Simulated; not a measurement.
# ScAg: stress in a strained cell

ScAg is deformed so: z strained by +3 % at fixed volume. What stress and forces result, by LAPW, PAW and all-electron datasets made for the crystal?

Method: DFT PBE, scalar-relativistic.

### Step 1. Starting point

Symmetry: Pm-3m, No. 221, cubic system. Conventional cell: a = 3.412 Å, b = 3.412 Å, c = 3.412 Å, α = 90.00°, β = 90.00°, γ = 90.00°. Sc (site symmetry m-3m) is surrounded by 8 Ag at 2.95 Å. Ag (site symmetry m-3m) is surrounded by 8 Sc at 2.95 Å.

As a file:

```xyz
2
Lattice="3.4120 0.0000 0.0000 0.0000 3.4120 0.0000 0.0000 0.0000 3.4120" Properties=species:S:1:pos:R:3 pbc="T T T"
Sc    1.7060    1.7060    1.7060
Ag    0.0000    0.0000    0.0000
```

Atoms are numbered in the order of the input: Sc1, Ag2.

### Step 2. The deformed structure

Space group Pm-3m before, P4/mmm after.

### Step 3. LAPW, all electrons

input.yaml

```yaml
crystal:
  lattice:
    - [3.3619434972, 0.0, 0.0]
    - [0.0, 3.3619434972, 0.0]
    - [0.0, 0.0, 3.51436]
  atoms:
    - { symbol: Sc, position: [0.5, 0.5, 0.5] }
    - { symbol: Ag, position: [0.0, 0.0, 0.0] }
kpoints:
  mp_grid: { grid: [12, 12, 12] }
scf:
  occupations: { method: fermi_dirac, width: 0.03 }
hamiltonian:
  xc: pbe
  pseudopotentials: { kind: all_electron, lapw: { basis_error: 0.001 } }
output:
  forces: true
  stress: true
  eigenvalues: true
```

What it wrote (excerpt; [...] marks lines left out):

```text
LAPW: plane waves up to 7.507 Å⁻¹, error target 1.0e-3 eV per atom; small_component_spin mean_spin; Sc in spheres of 1.440 Å, 11 of its electrons in bands, Dirac shells []; Ag in spheres of 1.516 Å, 19 of its electrons in bands, Dirac shells []
[...]
Pseudopotentials: kind: all_electron
Pseudopotential: Sc, LAPW, valence charge 11, Koelling and Harmon's equation, gaussian nucleus
Pseudopotential: Ag, LAPW, valence charge 19, Koelling and Harmon's equation, gaussian nucleus
Functional definition: PBE
[...]
Crystal: 2 atoms, lattice volume = 39.722 Å³
Basis set: ecut = 214.71005224619242 eV, 265 PW (Γ), exchange–correlation at level 2
Bands: 19, of which v1, the nominal top of the filled ones, is band 15 counted from 1 (14 counted from 0)
Symmetry: 16 space group operations
Space group: P4/mmm (ITA 123), of the structure as read, at distance tolerance 3.4e-5 Å
k-points: 196 of 1728
[...]
SCF iter   1: F=—  HF=-165453.290692 eV  |F-HF|=—  |Δ(HF+E_count)|=         —  Δρ=2.55e-2  dr2=2.64e-1  ethr=8.78e-4  ⟨swp⟩=2.1  Hψ=27329  notcnv=0
[...]
the basis was enlarged: its passes take 165.0 KiB over the memory plan, 1 of 1 planned eigensolver slots
[...]
SCF iter  10: F=-165452.425559 eV  HF=-165452.425559 eV  |F-HF|=7.68e-9  |Δ(HF+E_count)|=   1.80e-9  Δρ=5.54e-6  dr2=1.52e-8  ethr=8.11e-10  ⟨swp⟩=2.0  Hψ=11049  notcnv=0
[...]
SCF converged after 10 iterations
Free energy (F): -165452.425559 eV
[...]
E sigma→0 (E₀):  -165452.423020 eV
Entropy (-TS):   -0.005076 eV (-2.538 meV/atom)
Fermi energy:    14.504855 eV
[...]
--- Forces (eV/Å), atoms counted from 1 ---
  atom   1  Sc    -0.00000000     0.00000000     0.00000000
  atom   2  Ag    -0.00000000    -0.00000000     0.00000000
[...]
--- Stress (GPa, compression-positive) ---
        2.646789       0.000000       0.000000
        0.000000       2.646789       0.000000
        0.000000       0.000000       0.467326
  P = ⅓ Tr σ = 1.9203 GPa (19.203 kbar)
--- Band table (eV; the first three rows and the last of 196) ---
  k-point 0: bands = ["-78.1143", "-41.5596", "-41.5468", "-41.5468", "-35.5933", "-14.1553", "-14.1251", "-14.1251", "7.6647", "8.7888", "8.7941", "9.7789", "9.7789", "9.8791", "14.9557", "15.0974", "17.1337", "17.1337", "17.2031"]
[...]
```

Run time: 41 s. Hardware: 1 thread, shared host.

Read from it: pressure 1.92 GPa; no gap.

### Step 4. PAW with frozen cores

input.yaml, as its differences from that of step 3:

```diff
@@ -14,3 +14,3 @@
   xc: pbe
-  pseudopotentials: { kind: all_electron, lapw: { basis_error: 0.001 } }
+  pseudopotentials: { kind: paw }
 output:
@@ -19 +19,2 @@
   eigenvalues: true
+  efg: { contact_densities: true }
```

What it wrote (excerpt; [...] marks lines left out):

```text
Ag: output.efg is read without spin–orbit coupling, which moves field gradients at and beside such atoms by some per cent and up to a factor of two; PAW files take it under magnetization.noncollinear and magnetization.spin_orbit
[...]
Pseudopotentials: kind: paw
Pseudopotential: Sc, paw, valence charge 11, recommended cutoff 420 eV (normal)
Pseudopotential: Ag, paw, valence charge 19, recommended cutoff 420 eV (normal)
[... 1 set-up line as earlier in the session ...]
[...]
Crystal: 2 atoms, lattice volume = 39.722 Å³
Basis set: ecut = 420 eV, 755 PW (Γ), exchange–correlation on 48×48×48 points (8 copies of the dense FFT grid, shifted against one another)
Bands: 19, of which v1, the nominal top of the filled ones, is band 15 counted from 1 (14 counted from 0)
[... 2 set-up lines as earlier in the session ...]
k-points: 196 of 1728
[...]
  atom   1  Sc     0.00000000     0.00000000     0.00000000
  atom   2  Ag    -0.00000000     0.00000000     0.00000000
[...]
--- Stress (GPa, compression-positive) ---
        2.646937       0.000000       0.000000
        0.000000       2.646937       0.000000
        0.000000       0.000000       0.465517
  P = ⅓ Tr σ = 1.9198 GPa (19.198 kbar)
--- PAW observables at the nuclei: V_zz in 10²¹ V/m², potentials from the cell's mean, atoms counted from 1 ---
  atom   1  Sc V_zz =    -0.005334   η = 0.0000   by run symmetry: allowed
            electrostatic potential = -2372.615028 V   contact ρ = 48560.171122 e/Å³
  atom   2  Ag V_zz =    +0.356235   η = 0.0000   by run symmetry: allowed
            electrostatic potential = -7478.173735 V   contact ρ = 948463.518193 e/Å³
--- Band table (eV; the first three rows and the last of 196) ---
  k-point 0: bands = ["-78.9174", "-42.3669", "-42.3536", "-42.3536", "-36.3988", "-14.9617", "-14.9315", "-14.9315", "6.8572", "7.9820", "7.9870", "8.9716", "8.9716", "9.0720", "14.1481", "14.2898", "16.3260", "16.3260", "16.3955"]
[...]
```

It took 7.6 s on 1 thread, shared host.

Read from it: pressure 1.92 GPa; no gap; Vzz Sc1 -0.01 (η = 0.00), Ag2 0.36 (η = 0.00) (10²¹ V/m²).

### Step 5. All-electron PAW on datasets made for the crystal

input.yaml, as its differences from that of step 4:

```diff
@@ -14,3 +14,3 @@
   xc: pbe
-  pseudopotentials: { kind: paw }
+  pseudopotentials: { kind: all_electron, datasets: crystal }
 output:
```

What it wrote (excerpt; [...] marks lines left out):

```text
[...]
band count auto-derived: 21 (N_el = 30.0; filled up to band 15; 19 by the electrons, moments and atoms)
Ag: output.efg is read without spin–orbit coupling, which moves field gradients at and beside such atoms by some per cent and up to a factor of two; PAW files take it under magnetization.noncollinear and magnetization.spin_orbit
[...]
[... 1 set-up line as earlier in the session ...]
Pseudopotential: Sc, paw, valence charge 11, recommended cutoff 260 eV (normal), Koelling and Harmon's equation, gaussian nucleus
Pseudopotential: Ag, paw, valence charge 19, recommended cutoff 260 eV (normal), Koelling and Harmon's equation, gaussian nucleus
[... 1 set-up line as earlier in the session ...]
[...]
Crystal: 2 atoms, lattice volume = 39.722 Å³
Basis set: ecut = 260 eV, 373 PW (Γ), exchange–correlation on 36×36×40 points (8 copies of the dense FFT grid, shifted against one another)
[...]
  atom   1  Sc     0.00000000     0.00000000     0.00000000
  atom   2  Ag    -0.00000000     0.00000000     0.00000000
[...]
--- Stress (GPa, compression-positive) ---
        2.648748       0.000000       0.000000
        0.000000       2.648748       0.000000
        0.000000       0.000000       0.469071
  P = ⅓ Tr σ = 1.9222 GPa (19.222 kbar)
--- PAW observables at the nuclei: V_zz in 10²¹ V/m², potentials from the cell's mean, atoms counted from 1 ---
  atom   1  Sc V_zz =    -0.002715   η = 0.0000   by run symmetry: allowed
            electrostatic potential = -2372.557705 V   contact ρ = 48605.974463 e/Å³
  atom   2  Ag V_zz =    +0.353893   η = 0.0000   by run symmetry: allowed
            electrostatic potential = -7478.209054 V   contact ρ = 948465.933659 e/Å³
--- Band table (eV; the first three rows and the last of 196) ---
  k-point 0: bands = ["-78.1142", "-41.5594", "-41.5468", "-41.5468", "-35.5933", "-14.1553", "-14.1251", "-14.1251", "7.6646", "8.7886", "8.7940", "9.7791", "9.7791", "9.8791", "14.9556", "15.0974", "17.1336", "17.1336", "17.2030"]
[...]
```

Run time: 27 s. Hardware: 1 thread, shared host.

Read from it: pressure 1.92 GPa; no gap; Vzz Sc1 0 (by symmetry or below 0.004), Ag2 0.35 (η = 0.00) (10²¹ V/m²).

### Step 6. Stress and forces compared

Stress (GPa, compression positive):

```csv
method,xx,yy,zz,yz,xz,xy
LAPW,2.65,2.65,0.47,0.00,0.00,0.00
PAW,2.65,2.65,0.47,0.00,0.00,0.00
crystal datasets,2.65,2.65,0.47,0.00,0.00,0.00
```

| method | pressure (GPa) | Vzz Sc1 (10²¹ V/m²) | Vzz Ag2 (10²¹ V/m²) | SCF cycles, all passes | time |
| --- | --- | --- | --- | --- | --- |
| LAPW | 1.92 | – | – | 10 | 41 s |
| PAW | 1.92 | -0.01 | 0.36 | 6 | 7.6 s |
| crystal datasets | 1.92 | 0.00 | 0.35 | 11 | 27 s |

### Step 7. Results

```
                                 quantity                                           value
                                 pressure  LAPW 1.92, PAW 1.92, crystal datasets 1.92 GPa
largest shear or deviatoric stress (LAPW)                                        1.45 GPa
```

In words: The largest part of the stress beyond the pressure is 1.45 GPa in size, in the zz component; the atoms are carried along and not relaxed. No run of the undeformed cell stands beside it, so the pressure holds what the given cell had before the change. PAW: stress within 0.01 GPa of LAPW. Crystal datasets: stress within 0.01 GPa of LAPW.
